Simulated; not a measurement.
# ZnSnS3: what a guessed cell relaxes into

The task: take a trial cell of ZnSnS3 to zero force and stress.

Method: DFT PBE, scalar-relativistic, plane waves, PAW.

2 further runs of the same task are left out: 1 that didn't finish, 1 set aside as unsound or not needed.

## (1) The structure to begin with

Symmetry: Pm-3m, No. 221, cubic system. Conventional cell: a = 4.978 Å, b = 4.978 Å, c = 4.978 Å, α = 90.00°, β = 90.00°, γ = 90.00°. Zn (site symmetry m-3m) is surrounded by 12 S at 3.52 Å. Sn (site symmetry m-3m) has 6 S at 2.49 Å as nearest neighbours. S (site symmetry 4/mmm) has 2 Sn at 2.49 Å and 4 Zn at 3.52 Å as nearest neighbours.

As a file:

```xyz
5
Lattice="4.9780 0.0000 0.0000 0.0000 4.9780 0.0000 0.0000 0.0000 4.9780" Properties=species:S:1:pos:R:3 pbc="T T T"
Zn    0.0000    0.0000    0.0000
Sn    2.4890    2.4890    2.4890
S     2.4890    0.0000    2.4890
S     2.4890    2.4890    0.0000
S     0.0000    2.4890    2.4890
```

A structure generator made this guess: species swapped into a database cell of CsSnBr3 (Pm-3m, No. 221), with Zn on the Cs sites and S on the Br sites. Its size is a rough estimate.

## (2) A first look at the guess

input.yaml

```yaml
crystal:
  lattice:
    - [4.97797243, 0.0, 0.0]
    - [0.0, 4.97797243, 0.0]
    - [0.0, 0.0, 4.97797243]
  atoms:
    - { symbol: Zn, position: [0.0, 0.0, 0.0] }
    - { symbol: Sn, position: [0.5, 0.5, 0.5] }
    - { symbol: S, position: [0.5, 0.0, 0.5] }
    - { symbol: S, position: [0.5, 0.5, 0.0] }
    - { symbol: S, position: [0.0, 0.5, 0.5] }
basis:
  ecutwfc: 420
kpoints:
  mp_grid: { grid: [4, 4, 4] }
hamiltonian:
  xc: pbe
scf:
  occupations: { method: gaussian, width: 0.1 }
  lower_state_search: "off"
output:
  forces: true
  stress: true
  eigenvalues: true
```

Run with:

```console
> dft run input.yaml --threads 1 --pin off --max-ram 2048MiB --backend cpu --events-out ev --progress --plain --runs-dir out
```

The log of the run, cut to the lines that bear on the results:

```text
[...]
SCF converged after 8 iterations
Free energy (F): -12047.139570 eV
[...]
E sigma→0 (E₀):  -12047.120318 eV
Entropy (-TS):   -0.038502 eV (-7.700 meV/atom)
Fermi energy:    4.803433 eV
[...]
--- Forces (eV/Å), atoms counted from 1 ---
  atom   1  Zn     0.00000000    -0.00000000    -0.00000000
  atom   2  Sn     0.00000000     0.00000000     0.00000000
  atom   3  S     -0.00000000    -0.00000000    -0.00000000
  atom   4  S      0.00000000    -0.00000000     0.00000000
  atom   5  S      0.00000000    -0.00000000     0.00000000
[...]
--- Stress (GPa, compression-positive) ---
        1.133911      -0.000000       0.000000
       -0.000000       1.133911       0.000000
        0.000000       0.000000       1.133911
  P = ⅓ Tr σ = 1.1339 GPa (11.339 kbar)
--- Band table (eV; the first three rows and the last of 10) ---
  k-point 0: bands = ["-16.3878", "-16.3878", "-16.2210", "-16.2210", "-16.2210", "-8.5932", "-5.9470", "-5.9470", "-1.2834", "-1.2834", "-1.2834", "-1.2807", "-1.2807", "0.0157", "0.0157", "0.0157", "1.9247", "3.9768", "4.2128", "4.2128", "4.2128", "4.2413", "4.2413", "4.2413", [...]
[...]
```

Run time: 2.3 s. Hardware: 1 thread of Arm Neoverse V2, shared host; peak memory 0.36 GiB.

From the probe: pressure 1.1 GPa, largest force 0.00 eV/Å, gap on this mesh none (metal). The relaxation goes to the converged mesh at once.

## (3) Relaxation on the finer mesh

Edit input.yaml of step 2 so:

```diff
@@ -14,3 +14,3 @@
 kpoints:
-  mp_grid: { grid: [4, 4, 4] }
+  mp_grid: { grid: [8, 8, 8] }
 hamiltonian:
@@ -19,3 +19,2 @@
   occupations: { method: gaussian, width: 0.1 }
-  lower_state_search: "off"
 output:
@@ -24 +23,10 @@
   eigenvalues: true
+  write_density: true
+  write_potential: true
+  elf: true
+  volumetric_format: npy
+relax:
+  adjacent_minimum: "off"
+  f_tol: 0.01
+  max_steps: 80
+  cell: { stress_tol: 0.05 }
```

Run with:

```console
> dft run input.yaml --threads 1 --pin off --max-ram 2048MiB --backend cpu --events-out ev --progress --plain --runs-dir out
```

The log of the run:

```text
Warning: RAYON_NUM_THREADS=1 ignored (pool sized by the plan → 1); use --threads N
Engine: dft, aarch64-unknown-linux-gnu
Pseudopotentials: kind: paw
Pseudopotential: Zn, paw, valence charge 12, recommended cutoff 420 eV (normal), Zn.paw
Pseudopotential: Sn, paw, valence charge 14, recommended cutoff 420 eV (normal), Sn.paw
Pseudopotential: S, paw, valence charge 6, recommended cutoff 420 eV (normal), S.paw
Functional definition: PBE
  parameter kappa = 0.804
  parameter beta = 0.06672455060314922
  exchange = pbe_x(kappa = kappa, mu = beta*pi^2/3)
  correlation = pbe_c(beta = beta)
Crystal: 5 atoms, lattice volume = 123.355 Å³
Basis set: ecut = 420 eV, 2469 PW (Γ), exchange–correlation on 72×72×72 points (8 copies of the dense FFT grid, shifted against one another)
Bands: 27, of which v1, the nominal top of the filled ones, is band 22 counted from 1 (21 counted from 0)
Symmetry: 48 space group operations
Space group: Pm-3m (ITA 221), of the structure as read, at distance tolerance 5.0e-5 Å
k-points: 35 of 512
Non-local potential: Zn, projectors of the file, l = 0: 2, l = 1: 2, l = 2: 3, l = 3: 1
Non-local potential: Sn, projectors of the file, l = 0: 2, l = 1: 2, l = 2: 2, l = 3: 2
Non-local potential: S, projectors of the file, l = 0: 2, l = 1: 2, l = 2: 2
PAW form: soft (Blöchl's): semilocal exchange-correlation on the pseudo side does not see the compensation charge
PAW one-centre angular grid: Zn, 590 points (default); XC on 64 Gauss nodes
PAW one-centre angular grid: Sn, 590 points (default); XC on 64 Gauss nodes
PAW one-centre angular grid: S, 110 points (default); XC on 64 Gauss nodes
Initial density: superposition of atomic densities (neutral atoms: chi_scale 0, normalization atom), corrected by the library's trained network
Initial wavefunctions: pseudopotential atomic-orbital guess
Functional: x = pbe(κ = 0.804, μ = 0.2195149727645171), c = pbe(β = 0.06672455060314922)
SCF iter   1: F=—  HF=-12047.161218 eV  |F-HF|=—  |Δ(HF+E_count)|=         —  Δρ=3.78e-3  dr2=3.55e-2  ethr=1.77e-3  ⟨swp⟩=6.9  Hψ=4780  notcnv=0
preconditioner: auto → Kerker (q_TF=auto, 2.298 Å⁻¹)  [metal: Δε(μ)=0.022 eV  Ē_g=12.266 eV  σ=0.100 eV  W_gap=0.12  n_scr=26 (ndim 8)  ℏωp=22.2 eV  f_vac=0.005  D(μ)=5.31/eV (n_scr^D=32)]
SCF iter   2: F=—  HF=-12047.155830 eV  |F-HF|=—  |Δ(HF+E_count)|=   5.39e-3  Δρ=2.13e-3  dr2=1.02e-2  ethr=8.06e-5  ⟨swp⟩=1.3  Hψ=1245  notcnv=0
SCF iter   3: F=—  HF=-12047.154613 eV  |F-HF|=—  |Δ(HF+E_count)|=   1.22e-3  Δρ=7.15e-4  dr2=7.25e-4  ethr=2.31e-5  ⟨swp⟩=2.4  Hψ=1674  notcnv=0
SCF iter   4: F=—  HF=-12047.154370 eV  |F-HF|=—  |Δ(HF+E_count)|=   2.43e-4  Δρ=3.14e-4  dr2=1.10e-4  ethr=1.65e-6  ⟨swp⟩=2.0  Hψ=1554  notcnv=0
SCF iter   5: F=—  HF=-12047.154378 eV  |F-HF|=—  |Δ(HF+E_count)|=   7.70e-6  Δρ=1.53e-4  dr2=5.09e-5  ethr=2.49e-7  ⟨swp⟩=2.0  Hψ=1486  notcnv=0
SCF iter   6: F=—  HF=-12047.154737 eV  |F-HF|=—  |Δ(HF+E_count)|=   3.60e-4  Δρ=7.46e-5  dr2=7.84e-6  ethr=1.16e-7  ⟨swp⟩=2.0  Hψ=1690  notcnv=0
SCF iter   7: F=—  HF=-12047.154734 eV  |F-HF|=—  |Δ(HF+E_count)|=   2.99e-6  Δρ=1.39e-5  dr2=6.33e-7  ethr=1.78e-8  ⟨swp⟩=2.0  Hψ=1574  notcnv=0
SCF iter   8: F=-12047.154734 eV  HF=-12047.154734 eV  |F-HF|=1.06e-8  |Δ(HF+E_count)|=   9.14e-8  Δρ=4.29e-6  dr2=2.12e-8  ethr=2.27e-10  ⟨swp⟩=9.1  Hψ=7357  notcnv=0
SCF 1 converged in 8 iterations: F = -12047.154734 eV  dr2 = 2.12e-8
relax step   1: F+E_penalty+E_count = -12047.15473446 eV  Δ(F+E_penalty+E_count) = +0.000e0 eV  max|allowed force component| = 1.336e-29 eV/Å  Δτ_max = 0.0000 Å  P = +0.691 GPa  Ω = 123.355 Å³  (8 SCF iters, dr2 threshold 1.00e-7 eV, accepted)
Crystal: 5 atoms, lattice volume = 124.824 Å³
Initial density: handed on by an earlier stage of this run
Initial wavefunctions: those handed on with the density
iter 1 solved again at ethr=1.92e-6 eV; its pass at ethr=3.10e-3 eV (dr2=8.46e-4 eV) is discarded
SCF iter   1: F=—  HF=-12047.157798 eV  |F-HF|=—  |Δ(HF+E_count)|=         —  Δρ=6.84e-4  dr2=9.00e-4  ethr=1.92e-6  ⟨swp⟩=2.5  Hψ=5131  notcnv=0
preconditioner: auto → Kerker (q_TF=auto, 2.293 Å⁻¹)  [metal: Δε(μ)=0.008 eV  Ē_g=12.195 eV  σ=0.100 eV  W_gap=0.04  n_scr=26 (ndim 8)  ℏωp=22.0 eV  f_vac=0.002  D(μ)=4.70/eV (n_scr^D=32)]
SCF iter   2: F=—  HF=-12047.157678 eV  |F-HF|=—  |Δ(HF+E_count)|=   1.20e-4  Δρ=3.86e-4  dr2=3.80e-4  ethr=1.92e-6  ⟨swp⟩=1.0  Hψ=945  notcnv=0
SCF iter   3: F=—  HF=-12047.157988 eV  |F-HF|=—  |Δ(HF+E_count)|=   3.10e-4  Δρ=1.55e-4  dr2=2.27e-5  ethr=8.64e-7  ⟨swp⟩=2.4  Hψ=1429  notcnv=0
SCF iter   4: F=—  HF=-12047.157972 eV  |F-HF|=—  |Δ(HF+E_count)|=   1.64e-5  Δρ=6.09e-5  dr2=9.68e-6  ethr=5.16e-8  ⟨swp⟩=2.0  Hψ=1281  notcnv=0
SCF iter   5: F=—  HF=-12047.157970 eV  |F-HF|=—  |Δ(HF+E_count)|=   1.78e-6  Δρ=1.33e-5  dr2=5.41e-7  ethr=2.20e-8  ⟨swp⟩=2.0  Hψ=1248  notcnv=0
SCF iter   6: F=-12047.157970 eV  HF=-12047.157970 eV  |F-HF|=1.11e-8  |Δ(HF+E_count)|=   6.31e-8  Δρ=6.11e-6  dr2=8.26e-8  ethr=1.14e-9  ⟨swp⟩=10.5  Hψ=7292  notcnv=0
SCF 2 converged in 6 iterations: F = -12047.157970 eV  dr2 = 8.26e-8
relax step   2: F+E_penalty+E_count = -12047.15796982 eV  Δ(F+E_penalty+E_count) = -3.235e-3 eV  max|allowed force component| = 5.957e-29 eV/Å  Δτ_max = 0.0000 Å  P = +0.110 GPa  Ω = 124.824 Å³  energy of the carried Pulay correction = -4.009e-4 eV  (6 SCF iters, dr2 threshold 5.00e-7 eV, accepted)
Crystal: 5 atoms, lattice volume = 125.104 Å³
iter 1 solved again at ethr=7.03e-8 eV; its pass at ethr=3.10e-3 eV (dr2=3.09e-5 eV) is discarded
SCF iter   1: F=—  HF=-12047.157634 eV  |F-HF|=—  |Δ(HF+E_count)|=         —  Δρ=1.29e-4  dr2=3.25e-5  ethr=7.03e-8  ⟨swp⟩=2.5  Hψ=5052  notcnv=0
preconditioner: auto → Kerker (q_TF=auto, 2.292 Å⁻¹)  [metal: Δε(μ)=0.065 eV  Ē_g=12.178 eV  σ=0.100 eV  W_gap=0.32  n_scr=26 (ndim 8)  ℏωp=22.0 eV  f_vac=0.002  D(μ)=4.63/eV (n_scr^D=32)]
SCF iter   2: F=—  HF=-12047.157996 eV  |F-HF|=—  |Δ(HF+E_count)|=   3.62e-4  Δρ=7.30e-5  dr2=1.42e-5  ethr=7.03e-8  ⟨swp⟩=1.0  Hψ=945  notcnv=0
SCF iter   3: F=—  HF=-12047.157993 eV  |F-HF|=—  |Δ(HF+E_count)|=   3.56e-6  Δρ=3.06e-5  dr2=8.95e-7  ethr=3.23e-8  ⟨swp⟩=2.3  Hψ=1407  notcnv=0
SCF iter   4: F=—  HF=-12047.157992 eV  |F-HF|=—  |Δ(HF+E_count)|=   6.61e-7  Δρ=1.22e-5  dr2=3.79e-7  ethr=2.04e-9  ⟨swp⟩=2.0  Hψ=1281  notcnv=0
iter 5 did not close the SCF: its close was put off for the readings that it lacked (scf_convergence_deferred on its scf_iter line)
SCF iter   5: F=-12047.157992 eV  HF=-12047.157992 eV  |F-HF|=1.65e-8  |Δ(HF+E_count)|=   6.48e-8  Δρ=2.76e-6  dr2=2.69e-8  ethr=8.61e-10  ⟨swp⟩=2.1  Hψ=1338  notcnv=0
SCF iter   6: F=-12047.157992 eV  HF=-12047.157992 eV  |F-HF|=2.33e-10  |Δ(HF+E_count)|=   3.23e-9  Δρ=1.26e-6  dr2=3.32e-9  ethr=6.12e-11  ⟨swp⟩=6.4  Hψ=6106  notcnv=0
SCF 3 converged in 6 iterations: F = -12047.157992 eV  dr2 = 3.32e-9
relax step   3: F+E_penalty+E_count = -12047.15799201 eV  Δ(F+E_penalty+E_count) = -2.219e-5 eV  max|allowed force component| = 3.510e-30 eV/Å  Δτ_max = 0.0000 Å  P = +0.003 GPa  Ω = 125.104 Å³  energy of the carried Pulay correction = -4.770e-4 eV  (6 SCF iters, dr2 threshold 3.00e-8 eV, accepted)
Initial wavefunctions: pseudopotential atomic-orbital guess (no wavefunctions were taken with the density)
iter 1 solved again at ethr=4.80e-7 eV; its pass at ethr=3.10e-3 eV (dr2=2.11e-4 eV) is discarded
SCF iter   1: F=—  HF=-12047.157718 eV  |F-HF|=—  |Δ(HF+E_count)|=         —  Δρ=1.22e-4  dr2=4.45e-7  ethr=4.80e-7  ⟨swp⟩=3.0  Hψ=7028  notcnv=0
preconditioner: auto → Kerker (q_TF=auto, 2.292 Å⁻¹)  [metal: Δε(μ)=0.065 eV  Ē_g=12.180 eV  σ=0.100 eV  W_gap=0.32  n_scr=26 (ndim 8)  ℏωp=22.0 eV  f_vac=0.002  D(μ)=4.60/eV (n_scr^D=32)]
SCF iter   2: F=—  HF=-12047.158386 eV  |F-HF|=—  |Δ(HF+E_count)|=   6.69e-4  Δρ=6.37e-5  dr2=2.91e-7  ethr=1.01e-9  ⟨swp⟩=2.7  Hψ=1839  notcnv=0
SCF iter   3: F=—  HF=-12047.158476 eV  |F-HF|=—  |Δ(HF+E_count)|=   8.91e-5  Δρ=2.39e-5  dr2=2.13e-8  ethr=6.62e-10  ⟨swp⟩=2.0  Hψ=1302  notcnv=0
SCF iter   4: F=—  HF=-12047.158491 eV  |F-HF|=—  |Δ(HF+E_count)|=   1.56e-5  Δρ=1.03e-6  dr2=8.80e-10  ethr=4.85e-11  ⟨swp⟩=2.0  Hψ=1416  notcnv=0
SCF iter   5: F=—  HF=-12047.158491 eV  |F-HF|=—  |Δ(HF+E_count)|=   7.59e-9  Δρ=3.90e-7  dr2=1.79e-10  ethr=2.00e-12  ⟨swp⟩=2.6  Hψ=1686  notcnv=0
SCF iter   6: F=-12047.158491 eV  HF=-12047.158491 eV  |F-HF|=9.02e-10  |Δ(HF+E_count)|=  5.13e-10  Δρ=2.19e-7  dr2=3.39e-11  ethr=1.00e-12  ⟨swp⟩=7.1  Hψ=4904  notcnv=0
SCF 4 converged in 6 iterations: F = -12047.158491 eV  dr2 = 3.39e-11
relax step   4: F+E_penalty+E_count = -12047.15849112 eV  Δ(F+E_penalty+E_count) = -4.991e-4 eV  max|allowed force component| = 9.506e-30 eV/Å  Δτ_max = 0.0000 Å  P = +0.002 GPa  Ω = 125.104 Å³  stress off target by 2.22e-3 GPa  SCF on the basis re-selected at this cell (its energy is not comparable with the rows above)  (6 SCF iters)
basis re-selected at this cell: Δ(F+E_penalty+E_count) = -4.991e-4 eV, ΔP = -0.001 GPa vs the last step (what re-selecting the basis moved, of the pressure what is left beyond the Pulay correction that the steps carried, after the strain that the cell walked since its last selection, with what the two solves' SCF thresholds leave and, on support functions, any second-order correction that the steps lacked; it is no measure of the basis error at this ecutwfc). This SCF's stress stands 2.22e-3 GPa from its target on what of the cell is left free (relax.cell.stress_tol is 5.00e-2 GPa) and its largest allowed force component is 9.51e-30 eV/Å (relax.f_tol is 1.00e-2 eV/Å): within both
SCF converged after 6 iterations
Free energy (F): -12047.158491 eV
Harris-Foulkes:  -12047.158491 eV  (|F-HF|=9.02e-10)
Internal energy: -12047.135497 eV  (E = F + TS)
E sigma→0 (E₀):  -12047.146994 eV
Entropy (-TS):   -0.022994 eV (-4.599 meV/atom)
Fermi energy:    4.742153 eV
--- Per-component energies (eV) ---
  E_band       = -179.678640
  E_kinetic    = 632.130678
  E_local      = -3585.615823  (includes V_loc(G=0)·N_el)
  E_nonlocal   = 673.179168
  E_hartree    = 1641.559880
  E_xc         = -803.570801
  E_vxc        = -400.567517  (∫ρ·V_xc dr)
  E_paw        = -7774.081629  (= ΣΔE_a)
  E_vpaw       = -781.924835  (= ΣTr[D̂ρ^β])
  E_aug_tail   = -0.000349  (compensation charges beyond the density's cutoff)
  E_ewald      = -2830.736621
  E_smearing   = -0.022994  (= −TS)
  E_closure    = -0.000000  (closes the sum)
  Σ components = -12047.158491   (vs F -12047.158491, Δ=0.00e0)
--- Forces (eV/Å), atoms counted from 1 ---
  atom   1  Zn    -0.00000000    -0.00000000    -0.00000000
  atom   2  Sn     0.00000000    -0.00000000    -0.00000000
  atom   3  S      0.00000000    -0.00000000     0.00000000
  atom   4  S     -0.00000000    -0.00000000     0.00000000
  atom   5  S     -0.00000000    -0.00000000    -0.00000000
  max |Σ_I F_I| component: 1.56e-29 eV/Å
--- Stress (GPa, compression-positive) ---
        0.002223      -0.000000      -0.000000
       -0.000000       0.002223       0.000000
       -0.000000       0.000000       0.002223
  P = ⅓ Tr σ = 0.0022 GPa (0.022 kbar)
--- Band table (eV; the first three rows and the last of 35) ---
  k-point 0: bands = ["-16.6534", "-16.6534", "-16.4967", "-16.4967", "-16.4967", "-8.6729", "-6.0886", "-6.0886", "-1.4289", "-1.4289", "-1.4289", "-1.4264", "-1.4264", "-0.0909", "-0.0909", "-0.0909", "1.6907", "3.7925", "4.0794", "4.0794", "4.0794", "4.1173", "4.1173", "4.1173", "11.0623", "11.0623", "11.0623"]
  k-point 1: bands = ["-16.6534", "-16.6501", "-16.4969", "-16.4969", "-16.4967", "-8.6185", "-6.2116", "-6.0855", "-1.4322", "-1.4322", "-1.4288", "-1.4286", "-1.4258", "-0.2768", "-0.0536", "-0.0536", "2.1410", "3.2012", "3.9930", "3.9930", "4.0676", "4.1169", "4.1169", "4.7973", "10.5021", "10.7697", "10.7697"]
  k-point 2: bands = ["-16.6534", "-16.6421", "-16.4973", "-16.4973", "-16.4967", "-8.4634", "-6.5276", "-6.0781", "-1.4400", "-1.4400", "-1.4340", "-1.4286", "-1.4241", "-0.5162", "0.0415", "0.0415", "2.3645", "3.4307", "3.7508", "3.7508", "3.9531", "4.1544", "4.1544", "5.6628", "9.5606", "10.4666", "10.4666"]
  k-point 34: bands = ["-16.6188", "-16.6188", "-16.4993", "-16.4993", "-16.4993", "-7.0112", "-7.0112", "-7.0112", "-4.3384", "-1.4196", "-1.4196", "-1.4196", "-1.4196", "-1.4196", "1.9008", "1.9008", "1.9008", "3.4767", "3.9270", "3.9270", "5.2226", "5.2226", "5.2226", "7.9869", "7.9869", "7.9869", "10.8011"]
--- Relaxed structure (3 steps of the walk, 3 accepted, 1 SCFs on fresh bases) ---
  F+E_penalty+E_count = -12047.15849112 eV   max|allowed force component| = 9.506e-30 eV/Å   (the final SCF, on the basis selected at the relaxed cell)
  cell:  # Å, volume = 125.1042 Å³
    - [5.00138839759474, 1.4760447464405298e-33, 9.62964972193618e-35]
    - [1.4760447464405298e-33, 5.00138839759474, 0.0]
    - [9.62964972193618e-35, 0.0, 5.00138839759474]
  atoms:
    - { symbol: Zn, position: [-9.712562090687868e-36, 3.526345162928432e-38, 3.2240870010540776e-37] }
    - { symbol: Sn, position: [0.5, 0.5, 0.5] }
    - { symbol: S, position: [0.5, 3.878979673298082e-37, 0.5] }
    - { symbol: S, position: [0.5, 0.5, -3.0225815624434793e-38] }
    - { symbol: S, position: [2.377764163383693e-36, 0.5, 0.5] }
```

Run time: 29 s. Hardware: 1 thread of Arm Neoverse V2, shared host; peak memory 0.43 GiB.

Relaxation path:

| step | energy from step 1 (eV/cell) | largest force component (eV/Å) | pressure (GPa) | volume (Å³) |
| --- | --- | --- | --- | --- |
| 1 | 0.0000 | 0.0000 | 0.69 | 123.36 |
| 2 | -0.0032 | 0.0000 | 0.11 | 124.82 |
| 3 | -0.0033 | 0.0000 | 0.00 | 125.10 |
| 4 | -0.0038 | 0.0000 | 0.00 | 125.10 |

Step 1 is the start. Step 4 repeats the geometry before it on a plane-wave basis chosen anew for that cell, so its energy need not be comparable with the rows above.

|  | before | after | change |
| --- | --- | --- | --- |
| a (Å) | 4.978 | 5.001 | +0.5 % |
| b (Å) | 4.978 | 5.001 | +0.5 % |
| c (Å) | 4.978 | 5.001 | +0.5 % |
| volume (Å³/atom) | 24.67 | 25.02 | +1.4 % |
| shortest distance (Å) | 2.489 | 2.501 | +0.5 % |
| space group (0.01 Å) | Pm-3m | Pm-3m | same |

The run keeps the 48 symmetry operations of the start, so it could not have lowered the symmetry.

Density in a lattice plane of the grid's cell (edges 5.00 and 5.00 Å, at 0.500 of the third edge), which holds Sn and S.

Values in e/Å³, 12 rows by 12 columns:
```
 0.02  0.03  0.05  0.18  0.61  1.09  0.91  1.09  0.61  0.18  0.05  0.03
 0.06  0.05  0.06  0.11  0.31  0.68  0.88  0.68  0.31  0.11  0.06  0.05
 0.22  0.18  0.11  0.11  0.19  0.37  0.48  0.37  0.19  0.11  0.11  0.18
 0.79  0.61  0.31  0.19  0.28  0.71  1.17  0.71  0.28  0.19  0.31  0.61
 0.96  1.09  0.68  0.37  0.71  3.60  7.54  3.60  0.71  0.37  0.68  1.09
-0.02  0.91  0.88  0.48  1.17  7.54 16.78  7.54  1.17  0.48  0.88  0.91
 0.96  1.09  0.68  0.37  0.71  3.60  7.54  3.60  0.71  0.37  0.68  1.09
 0.79  0.61  0.31  0.19  0.28  0.71  1.17  0.71  0.28  0.19  0.31  0.61
 0.22  0.18  0.11  0.11  0.19  0.37  0.48  0.37  0.19  0.11  0.11  0.18
 0.06  0.05  0.06  0.11  0.31  0.68  0.88  0.68  0.31  0.11  0.06  0.05
 0.02  0.03  0.05  0.18  0.61  1.09  0.91  1.09  0.61  0.18  0.05  0.03
 0.02  0.02  0.06  0.22  0.79  0.96 -0.02  0.96  0.79  0.22  0.06  0.02
```
Columns run along the first of these edges and rows up along the second, over one cell in 12 and 12 even steps from the bottom left corner. Atoms in the plane (fractional): Sn at (0.50, 0.50), S at (0.50, 1.00), S at (0.00, 0.50).

ELF in the same plane.

Ten even steps from '0' (0.00) to '9' (0.87):
```
000025799962126999752000
000013689987678998631000
110001368999999986310001
543110135788888753101134
887521113455555431112578
999753222233333222235799
999975322232223222357999
779987432211011223478997
126898532200000223589862
004898532100000123589840
126898532200000223589862
779987432211011223478997
999975322232223222357999
999753222233333222235799
887521113455555431112578
543110135788888753101134
110001368999999986310001
000013689987678998631000
000025799962126999752000
000026899950005999862000
```
Columns run along the first of these edges and rows up along the second, over one cell in 24 and 20 even steps from the bottom left corner. Atoms in the plane (fractional): Sn at (0.50, 0.50), S at (0.50, 1.00), S at (0.00, 0.50).

Both are smooth fields of the valence electrons: close to the nuclei they are not physical.

The highest ELF values outside the cores: 0.88 in the shell around S, 0.8 Å from S.

(Part 1 of 4 ends here.)
